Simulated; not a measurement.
# Al₂Cl₄F₂: single points with varied inputs, part 2 of 2

Gaussian basis; the settings change from run to run. Earlier steps stand in the parts before.

**7. HSE06/def2-SVPD**

Options: multiplicity 3, atoms shaken by 0.03 Å, D3(BJ) dispersion.

Contents of in.yaml:

```yaml
crystal:
  periodic: [false, false, false]
  atoms:
    - {symbol: Cl, position_ang: [-0.933821, -2.266721, 1.627876]}
    - {symbol: Al, position_ang: [0.349739, -1.286174, 0.375328]}
    - {symbol: Cl, position_ang: [2.093736, -2.090262, -0.382841]}
    - {symbol: F, position_ang: [0.571728, 0.467828, 0.836623]}
    - {symbol: Al, position_ang: [-0.374386, 1.280536, -0.421733]}
    - {symbol: Cl, position_ang: [-2.116000, 2.046345, 0.404724]}
    - {symbol: Cl, position_ang: [0.831411, 2.297943, -1.625817]}
    - {symbol: F, position_ang: [-0.590340, -0.374471, -0.903168]}
basis:
  gaussian: {orbitals: def2-SVPD}
magnetization: {spin_polarized: true, initial_magnetization: 2}
hamiltonian: {xc: {name: HSE06}, dispersion: d3bj}
output: {forces: true}
```

Launch:

```bash
> dft run in.yaml --threads 4 --pin off --events-out ev --progress --plain --max-ram 11315MiB
```

What it wrote:

```text
Functional definition: HSE06
  name "HSE06"
  cite "Heyd, Scuseria & Ernzerhof, J. Chem. Phys. 118, 8207 (2003) doi:10.1063/1.1564060"
  cite "Krukau, Vydrov, Izmaylov & Scuseria, J. Chem. Phys. 125, 224106 (2006) doi:10.1063/1.2404663"
  cite "Heyd & Scuseria, J. Chem. Phys. 120, 7274 (2004) doi:10.1063/1.1668634"
  cite "Ernzerhof & Perdew, J. Chem. Phys. 109, 3313 (1998) doi:10.1063/1.476928"
  cite "Perdew, Burke & Ernzerhof, Phys. Rev. Lett. 77, 3865 (1996) doi:10.1103/PhysRevLett.77.3865"
  parent pbe
  parameter a = 0.25
  parameter omega = 0.11/bohr
  # The whole range is PBE's own exchange, as in plane waves. The composition of these papers is wPBEh.
  exchange = pbe_x - a*pbe_x_sr(omega) + a*exact_x_sr(omega)
  correlation = pbe_c
1846 factors; integrals over basis functions are off by at most 3.3e-4 eV
152 factors; integrals over basis functions are off by at most 2.1e-6 eV
mean field evaluation 1: about -68668.9739 eV, gradient 3.1e1 eV
mean field evaluation 2: about -68661.9732 eV, gradient 5.2e1 eV
mean field evaluation 4: about -68669.3050 eV, gradient 1.6e1 eV
mean field evaluation 8: about -68672.0942 eV, gradient 4.0e0 eV
mean field evaluation 16: about -68672.3519 eV, gradient 2.1e-1 eV
mean field evaluation 32: about -68672.3524 eV, gradient 2.9e-4 eV
mean field evaluation 64: about -68672.2977 eV, gradient 4.4e-1 eV
mean field evaluation 96: about -68671.6227 eV, gradient 1.2e0 eV
mean field evaluation 128: about -68672.3114 eV, gradient 3.5e-1 eV
mean field -68672.35238090 eV, -2523.6624022059 hartree, gradient 6.3e-6 eV, S^2 2.004286; 10 other end points of the search recorded, 0 dependent functions left out
the calculation of the forces begins
reference -68672.35243539 eV, -2523.6624042083 hartree; 57, 55 occupied and 145, 147 virtual orbitals, 1846 factors
Total energy: -68672.63273157 eV, -2523.6727049030 hartree
Atom 0 at    -0.933821    -2.266721     1.627876 Å, force    -2.480817    -1.675365     2.233293 eV/Å
Atom 1 at     0.349739    -1.286174     0.375328 Å, force    -0.067600     1.627112    -0.330114 eV/Å
Atom 2 at     2.093736    -2.090262    -0.382841 Å, force     2.974446    -1.280119    -1.427114 eV/Å
Atom 3 at     0.571728     0.467828     0.836623 Å, force     0.559441     0.547169     0.937996 eV/Å
Atom 4 at    -0.374386     1.280536    -0.421733 Å, force    -0.954249    -0.025555     1.142482 eV/Å
Atom 5 at    -2.116000     2.046345     0.404724 Å, force    -0.652955     0.338475     0.238029 eV/Å
Atom 6 at     0.831411     2.297943    -1.625817 Å, force     1.419003     1.387568    -1.581860 eV/Å
Atom 7 at    -0.590340    -0.374471    -0.903168 Å, force    -0.797268    -0.919284    -1.212712 eV/Å
Dipole moment:     0.020903    -0.107739    -0.036890 e Å
```

Run time: 66 s. Hardware: 4 threads of Intel Xeon Platinum 8259CL at 2.50GHz, shared host; peak memory 1.4 GiB.

Largest force 3.735 eV/Å, dipole 0.56 D, ⟨S²⟩ 2.004.

**8. wB97/aug-cc-pVDZ**

Options: atoms shaken by 0.08 Å, high accuracy.

Contents of in.yaml:

```yaml
crystal:
  periodic: [false, false, false]
  atoms:
    - {symbol: Cl, position_ang: [-0.947126, -2.349567, 1.589344]}
    - {symbol: Al, position_ang: [0.388289, -1.213341, 0.484769]}
    - {symbol: Cl, position_ang: [2.121299, -2.235489, -0.301193]}
    - {symbol: F, position_ang: [0.569551, 0.417941, 0.840453]}
    - {symbol: Al, position_ang: [-0.528442, 1.298409, -0.396958]}
    - {symbol: Cl, position_ang: [-2.117008, 2.094950, 0.383490]}
    - {symbol: Cl, position_ang: [0.932231, 2.298515, -1.721914]}
    - {symbol: F, position_ang: [-0.589924, -0.440622, -0.930693]}
basis:
  gaussian: {orbitals: aug-cc-pVDZ}
hamiltonian: {xc: {name: wB97}}
accuracy: high
output: {forces: true}
```

Same command.

What it wrote (excerpt; [...] marks lines left out):

```text
Functional definition: wB97
  name "wB97"
  cite "Chai & Head-Gordon, J. Chem. Phys. 128, 084106 (2008) doi:10.1063/1.2834918"
  cite "Becke, J. Chem. Phys. 107, 8554 (1997) doi:10.1063/1.475007"
[...]
  # The coefficients of nought are those of the uniform gas.
[...]
      + integral(e_c_pw_opposite_spin*poly(b97_u_opposite, 1, cos1, cos2, cos3, cos4))
4217 factors; integrals over basis functions are off by at most 3.1e-9 eV
1233 factors; integrals over basis functions are off by at most 1.6e-9 eV
[...]
mean field -68731.12934521 eV, -2525.8224158037 hartree, gradient 5.0e-8 eV, S^2 0.000000; 0 other end points of the search recorded, 0 dependent functions left out
[...]
reference -68731.12934335 eV, -2525.8224157353 hartree; 56, 56 occupied and 152, 152 virtual orbitals, 4217 factors
Total energy: -68731.12934335 eV, -2525.8224157353 hartree
Atom 0 at    -0.947126    -2.349567     1.589344 Å, force    -0.277239    -0.014295     0.383302 eV/Å
Atom 1 at     0.388289    -1.213341     0.484769 Å, force     0.627775    -2.908810    -1.686703 eV/Å
Atom 2 at     2.121299    -2.235489    -0.301193 Å, force    -0.699476     0.641374     0.403726 eV/Å
Atom 3 at     0.569551     0.417941     0.840453 Å, force     0.450376     2.416085     1.272907 eV/Å
Atom 4 at    -0.528442     1.298409    -0.396958 Å, force     4.094102    -0.721130    -2.651700 eV/Å
Atom 5 at    -2.117008     2.094950     0.383490 Å, force    -2.769714     1.298586     1.358064 eV/Å
Atom 6 at     0.932231     2.298515    -1.721914 Å, force    -1.127783    -0.642834     0.944822 eV/Å
Atom 7 at    -0.589924    -0.440622    -0.930693 Å, force    -0.298040    -0.068976    -0.024418 eV/Å
Dipole moment:    -0.329444     0.256817     0.246047 e Å
```

Wall time 45 s (4 threads of Intel Xeon Platinum 8259CL at 2.50GHz, shared host); peak memory 2.2 GiB.

Largest force 4.931 eV/Å, dipole 2.33 D.

**9. RPBE/aug-cc-pVDZ**

Set apart from the defaults: coordinates scaled by 1.05, density fitting with cc-pVTZ-jkfit, D3(BJ) with three-body dispersion, relativity set to scalar, high accuracy, the search for lower states set to full.

Contents of in.yaml:

```yaml
crystal:
  periodic: [false, false, false]
  atoms:
    - {symbol: Cl, position_ang: [-0.923636, -2.416029, 1.750801]}
    - {symbol: Al, position_ang: [0.381398, -1.343055, 0.390255]}
    - {symbol: Cl, position_ang: [2.222333, -2.151859, -0.423595]}
    - {symbol: F, position_ang: [0.620410, 0.453566, 0.953822]}
    - {symbol: Al, position_ang: [-0.381619, 1.343047, -0.390089]}
    - {symbol: Cl, position_ang: [-2.222077, 2.153895, 0.422746]}
    - {symbol: Cl, position_ang: [0.924729, 2.414083, -1.750932]}
    - {symbol: F, position_ang: [-0.621537, -0.453647, -0.952999]}
basis:
  gaussian: {orbitals: aug-cc-pVDZ, fitting: {mean_field: cc-pVTZ-jkfit}}
hamiltonian: {xc: {name: RPBE}, dispersion: d3bjatm, pseudopotentials: {relativity: scalar}}
accuracy: high
scf: {lower_state_search: full}
```

Same command.

What it wrote:

```text
Functional definition: RPBE
  name "RPBE"
  cite "Hammer, Hansen & Nørskov, Phys. Rev. B 59, 7413 (1999) doi:10.1103/PhysRevB.59.7413"
  cite "Perdew, Burke & Ernzerhof, Phys. Rev. Lett. 77, 3865 (1996) doi:10.1103/PhysRevLett.77.3865"
  parameter kappa = 0.804
  parameter beta = 0.06672455060314922
  exchange = rpbe_x(kappa = kappa, mu = beta*pi^2/3)
  correlation = pbe_c(beta = beta)
884 factors; integrals over basis functions are off by at most 2.9e-1 eV
mean field evaluation 1: about -68881.1479 eV, gradient 5.3e1 eV
mean field evaluation 2: about -68881.1497 eV, gradient 5.3e1 eV
mean field evaluation 4: about -68885.8785 eV, gradient 1.2e1 eV
mean field evaluation 8: about -68886.1939 eV, gradient 1.4e-1 eV
mean field evaluation 16: about -68886.1941 eV, gradient 1.5e-5 eV
mean field -68886.19410910 eV, -2531.5209407701 hartree, gradient 4.9e-8 eV, S^2 0.000000; 0 other end points of the search recorded, 0 dependent functions left out
reference -68886.19411551 eV, -2531.5209410057 hartree; 56, 56 occupied and 152, 152 virtual orbitals, 884 factors
Total energy: -68888.15104047 eV, -2531.5928566714 hartree
Relativity: scalar
```

It took 6.5 s on 4 threads of Intel Xeon Platinum 8259CL at 2.50GHz, shared host; peak memory 0.61 GiB.

**10. wB97/6-31G**

Options: atoms shaken by 0.03 Å.

Contents of in.yaml:

```yaml
crystal:
  periodic: [false, false, false]
  atoms:
    - {symbol: Cl, position_ang: [-0.906886, -2.401303, 1.669738]}
    - {symbol: Al, position_ang: [0.413046, -1.295535, 0.391775]}
    - {symbol: Cl, position_ang: [2.087856, -2.002711, -0.436475]}
    - {symbol: F, position_ang: [0.579391, 0.417704, 0.873046]}
    - {symbol: Al, position_ang: [-0.362354, 1.274226, -0.362969]}
    - {symbol: Cl, position_ang: [-2.100353, 2.008272, 0.411671]}
    - {symbol: Cl, position_ang: [0.896280, 2.344883, -1.667293]}
    - {symbol: F, position_ang: [-0.601848, -0.353693, -0.878422]}
basis:
  gaussian: {orbitals: 6-31G}
hamiltonian: {xc: {name: wB97}}
output: {forces: true}
```

Launched as before.

What it wrote (excerpt; [...] marks lines left out):

```text
Functional definition: wB97
  name "wB97"
  cite "Chai & Head-Gordon, J. Chem. Phys. 128, 084106 (2008) doi:10.1063/1.2834918"
  cite "Becke, J. Chem. Phys. 107, 8554 (1997) doi:10.1063/1.475007"
[...]
  # The coefficients of nought are those of the uniform gas.
[...]
      + integral(e_c_pw_opposite_spin*poly(b97_u_opposite, 1, cos1, cos2, cos3, cos4))
1340 factors; their error is unknown
469 factors; integrals over basis functions are off by at most 3.9e-6 eV
[...]
mean field -68721.92993841 eV, -2525.4843438393 hartree, gradient 3.6e-5 eV, S^2 0.000000; 0 other end points of the search recorded, 0 dependent functions left out
[...]
reference -68721.92992438 eV, -2525.4843433238 hartree; 56, 56 occupied and 40, 40 virtual orbitals, 1340 factors
Total energy: -68721.92992438 eV, -2525.4843433238 hartree
Atom 0 at    -0.906886    -2.401303     1.669738 Å, force     0.003291     0.084574     0.017278 eV/Å
Atom 1 at     0.413046    -1.295535     0.391775 Å, force    -2.502853    -0.476948     1.077831 eV/Å
Atom 2 at     2.087856    -2.002711    -0.436475 Å, force     2.587080    -1.065800    -1.264795 eV/Å
Atom 3 at     0.579391     0.417704     0.873046 Å, force     0.907563     0.245451     1.345784 eV/Å
Atom 4 at    -0.362354     1.274226    -0.362969 Å, force     0.508059     2.260413    -0.871976 eV/Å
Atom 5 at    -2.100353     2.008272     0.411671 Å, force    -1.774076     0.810085     0.852863 eV/Å
Atom 6 at     0.896280     2.344883    -1.667293 Å, force     0.488985     0.333751    -0.427153 eV/Å
Atom 7 at    -0.601848    -0.353693    -0.878422 Å, force    -0.218049    -2.191526    -0.729833 eV/Å
Dipole moment:     0.133807    -0.103334     0.057318 e Å
```

Wall time 4 s (4 threads of Intel Xeon Platinum 8259CL at 2.50GHz, shared host); peak memory 0.61 GiB.

Largest force 3.071 eV/Å, dipole 0.86 D.

**11. The runs in one table**

| level | charge | multiplicity | geometry | functions | energy (eV) | time |
| --- | --- | --- | --- | --- | --- | --- |
| MP2/x2c-TZVPPall | 0 | 1 | scaled | 314 | -68821.890 | 20 s |
| B3LYP/def2-SVPD | 0 | 1 | shaken, point charge | 202 | -68869.104 | 4.4 s |
| RPBE/pcseg-2 | 0 | 1 | relaxed | 264 | -68730.767 | 19 s |
| revPBE0/STO-3G | 1 | 2 | shaken | 64 | -67931.431 | 30 s |
| RPA/aug-cc-pVDZ | 0 | 1 | shaken | 208 | -68649.387 | 7.5 s |
| HSE06/def2-SVPD | 0 | 3 | shaken | 202 | -68672.633 | 66 s |
| wB97/aug-cc-pVDZ | 0 | 1 | shaken | 208 | -68731.129 | 45 s |
| RPBE/aug-cc-pVDZ | 0 | 1 | scaled | 208 | -68888.151 | 6.5 s |
| wB97/6-31G | 0 | 1 | shaken | 96 | -68721.930 | 4 s |

**12. Outcome**

The summary covers parts 1 to 2.

| quantity | value |
| --- | --- |
| runs | 9 |
| quickest | wB97/6-31G, 4 s |
| slowest | HSE06/def2-SVPD, 66 s |

What this shows: The runs differ in state or geometry as well as level, so their energies can't be set against each other. HSE06/def2-SVPD took 17 times as long as wB97/6-31G. The jobs differ in tasks and options as well as level. At the PBE0-D4/def2-TZVP geometry and in the same state, the sound runs without point charges leave forces up to 0.62 eV/Å (RPBE/pcseg-2), against 4.9 eV/Å where the atoms were moved.
